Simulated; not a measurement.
# TbBeC: from a guess to a relaxed structure

Where does this trial cell of TbBeC go when cell and atoms are let free?

Computed with an electronic-structure code (DFT PBE, scalar-relativistic, plane waves, PAW; 4f electrons in the core of a trivalent norm-conserving potential, unless a step's input says otherwise).

## 1. Starting point

It takes space group P-6m2 (No. 187, hexagonal). Conventional cell: a = 3.662 Å, b = 3.662 Å, c = 3.591 Å, α = 90.00°, β = 90.00°, γ = 120.00°. Tb (site symmetry -6m2) is surrounded by 6 Be at 2.77 Å and 6 C at 2.77 Å. C (site symmetry -6m2) has 3 Be at 2.11 Å and 6 Tb at 2.77 Å in its first shell of neighbours.

Coordinates:

```xyz
3
Lattice="3.6624 0.0000 0.0000 -1.8312 3.1718 0.0000 0.0000 0.0000 3.5908" Properties=species:S:1:pos:R:3 pbc="T T T"
Tb    1.8312    1.0573    0.0000
Be    0.0000    2.1145    1.7954
C     0.0000    0.0000    1.7954
```

A structure generator made this guess: species swapped into a database cell of CeNiAs (P-6m2, No. 187), with Tb on the Ce sites, Be on the Ni sites and C on the As sites. Lengths come from tabulated atomic sizes and are only a guess.

## 2. A first look at the guess

Input file input.yaml:

```yaml
crystal:
  lattice:
    - [3.66242837, 0.0, 0.0]
    - [-1.83121418, 3.171756, 0.0]
    - [0.0, 0.0, 3.59076912]
  atoms:
    - { symbol: Tb, position: [0.66666667, 0.33333333, 0.0] }
    - { symbol: Be, position: [0.33333333, 0.66666667, 0.5] }
    - { symbol: C, position: [0.0, 0.0, 0.5] }
basis:
  ecutwfc: 690
kpoints:
  mp_grid: { grid: [6, 6, 6] }
hamiltonian:
  xc: pbe
  pseudopotentials:
    kind: paw
    paw: { Tb: "pseudopotentials/pbe/nc/lanthanide_3plus/Tb.nc.paw" }
scf:
  occupations: { method: gaussian, width: 0.1 }
  lower_state_search: "off"
output:
  forces: true
  stress: true
  eigenvalues: true
```

On the command line:

```sh
dft run input.yaml --threads 1 --pin off --max-ram 2560MiB --backend cpu --events-out ev --progress --plain --runs-dir out
```

Output (excerpt; [...] marks lines left out):

```text
[...]
SCF converged after 6 iterations
Free energy (F): -1504.292129 eV
[...]
E sigma→0 (E₀):  -1504.289702 eV
Entropy (-TS):   -0.004854 eV (-1.618 meV/atom)
Fermi energy:    10.682382 eV
[...]
--- Forces (eV/Å), atoms counted from 1 ---
  atom   1  Tb    -0.00000000     0.00000000     0.00000000
  atom   2  Be     0.00000000    -0.00000000     0.00000000
  atom   3  C     -0.00000000     0.00000000     0.00000000
[...]
--- Stress (GPa, compression-positive) ---
      -21.441233       0.000000       0.000000
        0.000000     -21.441233       0.000000
        0.000000       0.000000       6.141120
  P = ⅓ Tr σ = -12.2471 GPa (-122.471 kbar)
--- Band table (eV; the first three rows and the last of 28) ---
  k-point 0: bands = ["-34.1740", "-10.9133", "-10.7324", "-10.7324", "-0.1924", "8.9030", "8.9030", "10.2897", "10.3235", "12.1276", "14.9436", "14.9436", "15.9842"]
[...]
```

Run time: 2.7 s. Hardware: 1 thread of Arm Neoverse V2, shared host; peak memory 0.3 GiB.

Read-out: pressure -12.2 GPa, largest force 0.00 eV/Å, gap on this mesh none (metal). A guess like this is first relaxed loosely on the coarse mesh.

## 3. Rough relaxation on the coarse mesh

input.yaml, as its differences from that of step 2:

```diff
@@ -25 +25,6 @@
   eigenvalues: true
+relax:
+  adjacent_minimum: "off"
+  f_tol: 0.04
+  max_steps: 70
+  cell: { stress_tol: 0.4 }
```

On the command line:

```sh
dft run input.yaml --threads 1 --pin off --max-ram 2560MiB --backend cpu --events-out ev --progress --plain --runs-dir out
```

Output:

```text
Warning: RAYON_NUM_THREADS=1 ignored (pool sized by the plan → 1); use --threads N
Tb: read from a norm-conserving record beside PAW files; such a site has no one-centre terms, and under a hybrid no exact exchange with its core (scaled_semilocal), whatever hamiltonian.pseudopotentials.frozen_core_exchange says
Engine: dft, aarch64-unknown-linux-gnu
Pseudopotentials: kind: paw
Pseudopotential: Tb, nc, valence charge 11, recommended cutoff 680.284656 eV (normal), <dir>
Pseudopotential: Be, paw, valence charge 2, recommended cutoff 420 eV (normal), Be.paw
Pseudopotential: C, paw, valence charge 4, recommended cutoff 420 eV (normal), C.paw
Functional definition: PBE
  parameter kappa = 0.804
  parameter beta = 0.06672455060314922
  exchange = pbe_x(kappa = kappa, mu = beta*pi^2/3)
  correlation = pbe_c(beta = beta)
Crystal: 3 atoms, lattice volume = 41.712 Å³
Basis set: ecut = 690 eV, 1725 PW (Γ), exchange–correlation on 64×64×64 points (8 copies of the dense FFT grid, shifted against one another)
Bands: 13, of which v1, the nominal top of the filled ones, is band 9 counted from 1 (8 counted from 0)
Symmetry: 12 space group operations
Space group: P-6m2 (ITA 187), of the structure as read, at distance tolerance 3.5e-5 Å
k-points: 28 of 216 (time reversal used)
Non-local potential: Tb, projectors of the file, l = 0: 2, l = 1: 2, l = 2: 2, l = 3: 1
Non-local potential: Be, projectors of the file, l = 0: 2, l = 1: 2, l = 2: 1
Non-local potential: C, projectors of the file, l = 0: 2, l = 1: 2, l = 2: 1
PAW form: soft (Blöchl's): semilocal exchange-correlation on the pseudo side does not see the compensation charge
PAW one-centre angular grid: Be, 110 points (default); XC on 64 Gauss nodes
PAW one-centre angular grid: C, 110 points (default); XC on 64 Gauss nodes
Initial density: superposition of atomic densities (chi_scale 0.1, normalization cell, long waves kept (reshape's long-wave potential 0.01 eV rms))
Initial wavefunctions: pseudopotential atomic-orbital guess
Functional: x = pbe(κ = 0.804, μ = 0.2195149727645171), c = pbe(β = 0.06672455060314922)
SCF iter   1: F=—  HF=-1504.651813 eV  |F-HF|=—  |Δ(HF+E_count)|=         —  Δρ=4.32e-2  dr2=1.57e0  ethr=3.10e-3  ⟨swp⟩=6.2  Hψ=2365  notcnv=0
preconditioner: auto → none  [metal: Δε(μ)=0.101 eV  Ē_g=15.049 eV  σ=0.100 eV  W_gap=0.44  n_scr=8 (ndim 8)  ℏωp=22.3 eV  f_vac=0.000  D(μ)=1.26/eV (n_scr^D=8)  sad-step TF]
SCF iter   2: F=—  HF=-1504.444385 eV  |F-HF|=—  |Δ(HF+E_count)|=   2.07e-1  Δρ=2.78e-2  dr2=6.61e-1  ethr=3.10e-3  ⟨swp⟩=1.5  Hψ=640  notcnv=0  defer=1
SCF iter   3: F=—  HF=-1504.291545 eV  |F-HF|=—  |Δ(HF+E_count)|=   1.53e-1  Δρ=1.51e-3  dr2=7.12e-4  ethr=3.10e-3  ⟨swp⟩=2.8  Hψ=621  notcnv=0  defer=1
SCF iter   4: F=—  HF=-1504.292140 eV  |F-HF|=—  |Δ(HF+E_count)|=   5.96e-4  Δρ=4.09e-4  dr2=5.34e-5  ethr=4.19e-6  ⟨swp⟩=3.0  Hψ=781  notcnv=0  defer=10
SCF iter   5: F=—  HF=-1504.292130 eV  |F-HF|=—  |Δ(HF+E_count)|=   1.08e-5  Δρ=7.28e-5  dr2=3.05e-6  ethr=3.14e-7  ⟨swp⟩=2.7  Hψ=555  notcnv=0  defer=10
SCF iter   6: F=-1504.292129 eV  HF=-1504.292129 eV  |F-HF|=2.66e-9  |Δ(HF+E_count)|=   3.86e-7  Δρ=7.06e-6  dr2=6.68e-9  ethr=5.88e-10  ⟨swp⟩=7.4  Hψ=2258  notcnv=0
SCF 1 converged in 6 iterations: F = -1504.292129 eV  dr2 = 6.68e-9
relax step   1: F+E_penalty+E_count = -1504.29212921 eV  Δ(F+E_penalty+E_count) = +0.000e0 eV  max|allowed force component| = 3.947e-16 eV/Å  Δτ_max = 0.0000 Å  P = -12.247 GPa  Ω = 41.712 Å³  (6 SCF iters, dr2 threshold 1.00e-7 eV, accepted)
Crystal: 3 atoms, lattice volume = 38.657 Å³
Basis set: ecut = 690 eV, 1569 PW (Γ), exchange–correlation on 64×64×64 points (8 copies of the dense FFT grid, shifted against one another)
Initial density: handed on by an earlier stage of this run
Initial wavefunctions: those handed on with the density
iter 1 solved again at ethr=4.34e-4 eV; its pass at ethr=3.10e-3 eV (dr2=7.37e-2 eV) is discarded
SCF iter   1: F=—  HF=-1504.748930 eV  |F-HF|=—  |Δ(HF+E_count)|=         —  Δρ=1.10e-2  dr2=7.36e-2  ethr=4.34e-4  ⟨swp⟩=1.2  Hψ=3068  notcnv=0
preconditioner: auto → none  [insulator: Δε(μ)=0.237 eV  Ē_g=15.447 eV  σ=0.100 eV  W_gap=0.89  n_scr=8 (ndim 8)  ℏωp=23.1 eV  f_vac=0.000  D(μ)=0.62/eV (n_scr^D=0)  ε∞_Penn≈3.2]
SCF iter   2: F=—  HF=-1504.737544 eV  |F-HF|=—  |Δ(HF+E_count)|=   1.14e-2  Δρ=8.04e-3  dr2=3.63e-2  ethr=4.33e-4  ⟨swp⟩=2.4  Hψ=634  notcnv=0
SCF iter   3: F=—  HF=-1504.729369 eV  |F-HF|=—  |Δ(HF+E_count)|=   8.17e-3  Δρ=2.27e-3  dr2=1.54e-3  ethr=2.14e-4  ⟨swp⟩=2.0  Hψ=627  notcnv=0
SCF iter   4: F=—  HF=-1504.729010 eV  |F-HF|=—  |Δ(HF+E_count)|=   3.60e-4  Δρ=6.00e-4  dr2=6.24e-5  ethr=9.03e-6  ⟨swp⟩=2.5  Hψ=511  notcnv=0
SCF iter   5: F=—  HF=-1504.729017 eV  |F-HF|=—  |Δ(HF+E_count)|=   7.50e-6  Δρ=1.04e-4  dr2=1.38e-6  ethr=3.67e-7  ⟨swp⟩=2.8  Hψ=605  notcnv=0
SCF iter   6: F=-1504.729018 eV  HF=-1504.729018 eV  |F-HF|=6.26e-9  |Δ(HF+E_count)|=   6.18e-7  Δρ=8.39e-6  dr2=1.35e-8  ethr=1.76e-9  ⟨swp⟩=7.4  Hψ=2035  notcnv=0
SCF 2 converged in 6 iterations: F = -1504.729018 eV  dr2 = 1.35e-8
relax step   2: F+E_penalty+E_count = -1504.72901787 eV  Δ(F+E_penalty+E_count) = -4.369e-1 eV  max|allowed force component| = 7.401e-17 eV/Å  Δτ_max = 0.0000 Å  P = -4.308 GPa  Ω = 38.657 Å³  energy of the carried Pulay correction = +2.045e-4 eV  (6 SCF iters, dr2 threshold 3.00e-7 eV, accepted)
Crystal: 3 atoms, lattice volume = 37.679 Å³
Basis set: ecut = 690 eV, 1511 PW (Γ), exchange–correlation on 64×64×64 points (8 copies of the dense FFT grid, shifted against one another)
iter 1 solved again at ethr=2.34e-4 eV; its pass at ethr=3.10e-3 eV (dr2=3.97e-2 eV) is discarded
SCF iter   1: F=—  HF=-1504.841191 eV  |F-HF|=—  |Δ(HF+E_count)|=         —  Δρ=8.74e-3  dr2=3.97e-2  ethr=2.34e-4  ⟨swp⟩=1.1  Hψ=3109  notcnv=0
preconditioner: auto → none  [metal: Δε(μ)=0.020 eV  Ē_g=15.539 eV  σ=0.100 eV  W_gap=0.11  n_scr=8 (ndim 8)  ℏωp=23.4 eV  f_vac=0.000  D(μ)=1.35/eV (n_scr^D=8)]
SCF iter   2: F=—  HF=-1504.835133 eV  |F-HF|=—  |Δ(HF+E_count)|=   6.06e-3  Δρ=6.11e-3  dr2=1.99e-2  ethr=2.33e-4  ⟨swp⟩=2.2  Hψ=621  notcnv=0
SCF iter   3: F=—  HF=-1504.830768 eV  |F-HF|=—  |Δ(HF+E_count)|=   4.36e-3  Δρ=2.20e-3  dr2=1.13e-3  ethr=1.17e-4  ⟨swp⟩=2.0  Hψ=543  notcnv=0
SCF iter   4: F=—  HF=-1504.830521 eV  |F-HF|=—  |Δ(HF+E_count)|=   2.48e-4  Δρ=5.53e-4  dr2=4.49e-5  ethr=6.62e-6  ⟨swp⟩=2.5  Hψ=556  notcnv=0
SCF iter   5: F=—  HF=-1504.830532 eV  |F-HF|=—  |Δ(HF+E_count)|=   1.13e-5  Δρ=1.04e-4  dr2=1.19e-6  ethr=2.64e-7  ⟨swp⟩=2.6  Hψ=593  notcnv=0
SCF iter   6: F=-1504.830532 eV  HF=-1504.830532 eV  |F-HF|=5.59e-9  |Δ(HF+E_count)|=   6.03e-7  Δρ=9.04e-6  dr2=1.47e-8  ethr=1.76e-9  ⟨swp⟩=7.1  Hψ=2082  notcnv=0
SCF 3 converged in 6 iterations: F = -1504.830532 eV  dr2 = 1.47e-8
relax step   3: F+E_penalty+E_count = -1504.83053245 eV  Δ(F+E_penalty+E_count) = -1.015e-1 eV  max|allowed force component| = 2.714e-16 eV/Å  Δτ_max = 0.0000 Å  P = -1.016 GPa  Ω = 37.679 Å³  energy of the carried Pulay correction = +2.747e-4 eV  (6 SCF iters, dr2 threshold 3.00e-7 eV, accepted)
Crystal: 3 atoms, lattice volume = 37.070 Å³
iter 1 solved again at ethr=5.60e-6 eV; its pass at ethr=3.10e-3 eV (dr2=9.52e-4 eV) is discarded
SCF iter   1: F=—  HF=-1504.832000 eV  |F-HF|=—  |Δ(HF+E_count)|=         —  Δρ=1.42e-3  dr2=9.78e-4  ethr=5.60e-6  ⟨swp⟩=3.4  Hψ=2942  notcnv=0
preconditioner: auto → none  [metal: Δε(μ)=0.023 eV  Ē_g=15.601 eV  σ=0.100 eV  W_gap=0.13  n_scr=8 (ndim 8)  ℏωp=23.6 eV  f_vac=0.000  D(μ)=1.25/eV (n_scr^D=8)]
SCF iter   2: F=—  HF=-1504.831922 eV  |F-HF|=—  |Δ(HF+E_count)|=   7.83e-5  Δρ=1.00e-3  dr2=5.61e-4  ethr=5.60e-6  ⟨swp⟩=2.0  Hψ=490  notcnv=0
SCF iter   3: F=—  HF=-1504.831794 eV  |F-HF|=—  |Δ(HF+E_count)|=   1.28e-4  Δρ=3.16e-4  dr2=1.69e-5  ethr=3.30e-6  ⟨swp⟩=2.1  Hψ=460  notcnv=0
SCF iter   4: F=—  HF=-1504.831802 eV  |F-HF|=—  |Δ(HF+E_count)|=   7.37e-6  Δρ=3.37e-5  dr2=1.51e-7  ethr=1.76e-9  ⟨swp⟩=5.3  Hψ=2233  notcnv=0
SCF iter   5: F=-1504.831802 eV  HF=-1504.831802 eV  |F-HF|=7.73e-9  |Δ(HF+E_count)|=   8.95e-8  Δρ=8.29e-6  dr2=8.60e-9  ethr=8.87e-10  ⟨swp⟩=3.0  Hψ=1325  notcnv=0
SCF 4 converged in 5 iterations: F = -1504.831802 eV  dr2 = 8.60e-9
relax step   4: F+E_penalty+E_count = -1504.83180173 eV  Δ(F+E_penalty+E_count) = -1.269e-3 eV  max|allowed force component| = 9.252e-17 eV/Å  Δτ_max = 0.0000 Å  P = +1.222 GPa  Ω = 37.070 Å³  energy of the carried Pulay correction = +3.177e-4 eV  (5 SCF iters, dr2 threshold 3.00e-7 eV, accepted)
Crystal: 3 atoms, lattice volume = 37.393 Å³
iter 1 solved again at ethr=2.89e-6 eV; its pass at ethr=3.10e-3 eV (dr2=4.91e-4 eV) is discarded
SCF iter   1: F=—  HF=-1504.833198 eV  |F-HF|=—  |Δ(HF+E_count)|=         —  Δρ=8.59e-4  dr2=4.82e-4  ethr=2.89e-6  ⟨swp⟩=2.0  Hψ=2634  notcnv=0
preconditioner: auto → none  [metal: Δε(μ)=0.088 eV  Ē_g=15.553 eV  σ=0.100 eV  W_gap=0.39  n_scr=8 (ndim 8)  ℏωp=23.5 eV  f_vac=0.000  D(μ)=1.22/eV (n_scr^D=8)]
SCF iter   2: F=—  HF=-1504.833152 eV  |F-HF|=—  |Δ(HF+E_count)|=   4.55e-5  Δρ=6.90e-4  dr2=2.89e-4  ethr=2.84e-6  ⟨swp⟩=2.0  Hψ=491  notcnv=0
SCF iter   3: F=—  HF=-1504.833093 eV  |F-HF|=—  |Δ(HF+E_count)|=   5.97e-5  Δρ=1.14e-4  dr2=3.62e-6  ethr=1.70e-6  ⟨swp⟩=2.3  Hψ=474  notcnv=0
SCF iter   4: F=-1504.833092 eV  HF=-1504.833092 eV  |F-HF|=1.80e-8  |Δ(HF+E_count)|=   5.53e-7  Δρ=2.44e-5  dr2=1.22e-7  ethr=1.76e-9  ⟨swp⟩=4.6  Hψ=2068  notcnv=0
SCF 5 converged in 4 iterations: F = -1504.833092 eV  dr2 = 1.22e-7
relax step   5: F+E_penalty+E_count = -1504.83309202 eV  Δ(F+E_penalty+E_count) = -1.290e-3 eV  max|allowed force component| = 3.454e-16 eV/Å  Δτ_max = 0.0000 Å  P = +0.018 GPa  Ω = 37.393 Å³  energy of the carried Pulay correction = +2.947e-4 eV  (4 SCF iters, dr2 threshold 3.00e-7 eV, accepted)
Basis set: ecut = 690 eV, 1511 PW (Γ), exchange–correlation on 60×60×72 points (8 copies of the dense FFT grid, shifted against one another)
Initial wavefunctions: pseudopotential atomic-orbital guess (no wavefunctions were taken with the density)
iter 1 solved again at ethr=1.04e-7 eV; its pass at ethr=3.10e-3 eV (dr2=1.77e-5 eV) is discarded
SCF iter   1: F=—  HF=-1504.833224 eV  |F-HF|=—  |Δ(HF+E_count)|=         —  Δρ=8.61e-5  dr2=2.94e-7  ethr=1.04e-7  ⟨swp⟩=4.1  Hψ=3613  notcnv=0
preconditioner: auto → none  [metal: Δε(μ)=0.025 eV  Ē_g=15.563 eV  σ=0.100 eV  W_gap=0.14  n_scr=8 (ndim 8)  ℏωp=23.5 eV  f_vac=0.000  D(μ)=1.22/eV (n_scr^D=8)]
SCF iter   2: F=—  HF=-1504.833230 eV  |F-HF|=—  |Δ(HF+E_count)|=   5.93e-6  Δρ=4.31e-5  dr2=6.95e-8  ethr=1.73e-9  ⟨swp⟩=2.7  Hψ=607  notcnv=0
SCF iter   3: F=—  HF=-1504.833231 eV  |F-HF|=—  |Δ(HF+E_count)|=   3.04e-7  Δρ=1.15e-5  dr2=7.24e-8  ethr=4.09e-10  ⟨swp⟩=2.4  Hψ=574  notcnv=0
SCF iter   4: F=-1504.833231 eV  HF=-1504.833231 eV  |F-HF|=3.54e-10  |Δ(HF+E_count)|=   1.26e-8  Δρ=1.50e-6  dr2=2.51e-10  ethr=1.13e-11  ⟨swp⟩=5.3  Hψ=2009  notcnv=0
SCF 6 converged in 4 iterations: F = -1504.833231 eV  dr2 = 2.51e-10
relax step   6: F+E_penalty+E_count = -1504.83323052 eV  Δ(F+E_penalty+E_count) = -1.385e-4 eV  max|allowed force component| = 3.207e-16 eV/Å  Δτ_max = 0.0000 Å  P = +0.029 GPa  Ω = 37.393 Å³  stress off target by 1.05e-1 GPa  SCF on the basis re-selected at this cell (its energy is not comparable with the rows above)  (4 SCF iters)
basis re-selected at this cell: Δ(F+E_penalty+E_count) = -1.385e-4 eV, ΔP = +0.011 GPa vs the last step (what re-selecting the basis moved, of the pressure what is left beyond the Pulay correction that the steps carried, after the strain that the cell walked since its last selection, with what the two solves' SCF thresholds leave and, on support functions, any second-order correction that the steps lacked; it is no measure of the basis error at this ecutwfc). The dense FFT grid was sized anew with the basis: this SCF ran on 30×30×36 points, the steps before it on 32×32×32, so part of this shift can come from that change (see relax.cell in the input reference). This SCF's stress stands 1.05e-1 GPa from its target on what of the cell is left free (relax.cell.stress_tol is 4.00e-1 GPa) and its largest allowed force component is 3.21e-16 eV/Å (relax.f_tol is 4.00e-2 eV/Å): within both
SCF converged after 4 iterations
Free energy (F): -1504.833231 eV
Harris-Foulkes:  -1504.833231 eV  (|F-HF|=3.54e-10)
Internal energy: -1504.827137 eV  (E = F + TS)
E sigma→0 (E₀):  -1504.830184 eV
Entropy (-TS):   -0.006094 eV (-2.031 meV/atom)
Fermi energy:    12.022706 eV
--- Per-component energies (eV) ---
  E_band       = -49.710718
  E_kinetic    = 390.843303
  E_local      = -493.387679  (includes V_loc(G=0)·N_el)
  E_nonlocal   = 62.511614
  E_hartree    = 138.586280
  E_xc         = -362.608877
  E_vxc        = -279.647570  (∫ρ·V_xc dr)
  E_paw        = -158.110215  (= ΣΔE_a)
  E_vpaw       = -7.202974  (= ΣTr[D̂ρ^β])
  E_aug_tail   = 0.000001  (compensation charges beyond the density's cutoff)
  E_ewald      = -1082.661563
  E_smearing   = -0.006094  (= −TS)
  E_closure    = -0.000000  (closes the sum)
  Σ components = -1504.833231   (vs F -1504.833231, Δ=0.00e0)
--- Forces (eV/Å), atoms counted from 1 ---
  atom   1  Tb     0.00000000     0.00000000     0.00000000
  atom   2  Be    -0.00000000    -0.00000000     0.00000000
  atom   3  C      0.00000000     0.00000000     0.00000000
  max |Σ_I F_I| component: 7.40e-17 eV/Å
--- Stress (GPa, compression-positive) ---
       -0.009052      -0.000000      -0.000000
       -0.000000      -0.009052       0.000000
       -0.000000       0.000000       0.104782
  P = ⅓ Tr σ = 0.0289 GPa (0.289 kbar)
--- Band table (eV; the first three rows and the last of 28) ---
  k-point 0: bands = ["-32.5694", "-9.4370", "-8.9410", "-8.9410", "0.7527", "10.8841", "10.8841", "10.9587", "11.0391", "15.6120", "16.5874", "16.5874", "17.8963"]
  k-point 1: bands = ["-32.5667", "-9.5363", "-8.9350", "-8.9350", "1.0881", "9.2284", "11.0472", "11.0472", "12.6785", "15.7758", "15.7758", "16.0406", "17.2869"]
  k-point 2: bands = ["-32.5611", "-9.7255", "-8.9231", "-8.9231", "1.8569", "7.6477", "11.4311", "11.4311", "14.2136", "14.9178", "14.9178", "16.0236", "16.0236"]
  k-point 27: bands = ["-32.4530", "-9.6475", "-9.6360", "-9.4814", "2.4462", "7.1518", "9.1447", "10.4194", "11.9980", "17.6274", "18.3863", "19.0680", "19.0824"]
--- Relaxed structure (5 steps of the walk, 5 accepted, 1 SCFs on fresh bases) ---
  F+E_penalty+E_count = -1504.83323052 eV   max|allowed force component| = 3.207e-16 eV/Å   (the final SCF, on the basis selected at the relaxed cell)
  cell:  # Å, volume = 37.3929 Å³
    - [3.3631319308472314, -2.6508438314351023e-9, 0.0]
    - [-1.6815659631279176, 2.912557689717734, 0.0]
    - [0.0, 0.0, 3.8174298139967804]
  atoms:
    - { symbol: Tb, position: [0.6666666666666665, 0.3333333333333333, 0.0] }
    - { symbol: Be, position: [0.33333333333333337, 0.6666666666666667, 0.4999999999999999] }
    - { symbol: C, position: [1.3088107570444249e-33, 1.1912049937770196e-42, 0.4999999999999999] }
```

Run time: 19 s. Hardware: 1 thread of Arm Neoverse V2, shared host; peak memory 0.33 GiB.

Step by step:

```csv
step,E - E(step 1) (eV/cell),largest force component (eV/Å),pressure (GPa),volume (Å³)
1,0.0000,0.0000,-12.25,41.71
2,-0.4369,0.0000,-4.31,38.66
3,-0.5384,0.0000,-1.02,37.68
4,-0.5397,0.0000,1.22,37.07
5,-0.5410,0.0000,0.02,37.39
6,-0.5411,0.0000,0.03,37.39
```

Step 1 is the start. Step 6 repeats the geometry before it on a plane-wave basis chosen anew for that cell, so its energy need not be comparable with the rows above.

|  | before | after | change |
| --- | --- | --- | --- |
| a (Å) | 3.662 | 3.363 | -8.2 % |
| b (Å) | 3.662 | 3.363 | -8.2 % |
| c (Å) | 3.591 | 3.817 | +6.3 % |
| volume (Å³/atom) | 13.90 | 12.46 | -10.4 % |
| shortest distance (Å) | 2.115 | 1.942 | -8.2 % |
| space group (0.01 Å) | P-6m2 | P-6m2 | same |

The run keeps the 12 symmetry operations of the start, so it could not have lowered the symmetry.

(Continued in part 2 of 2.)
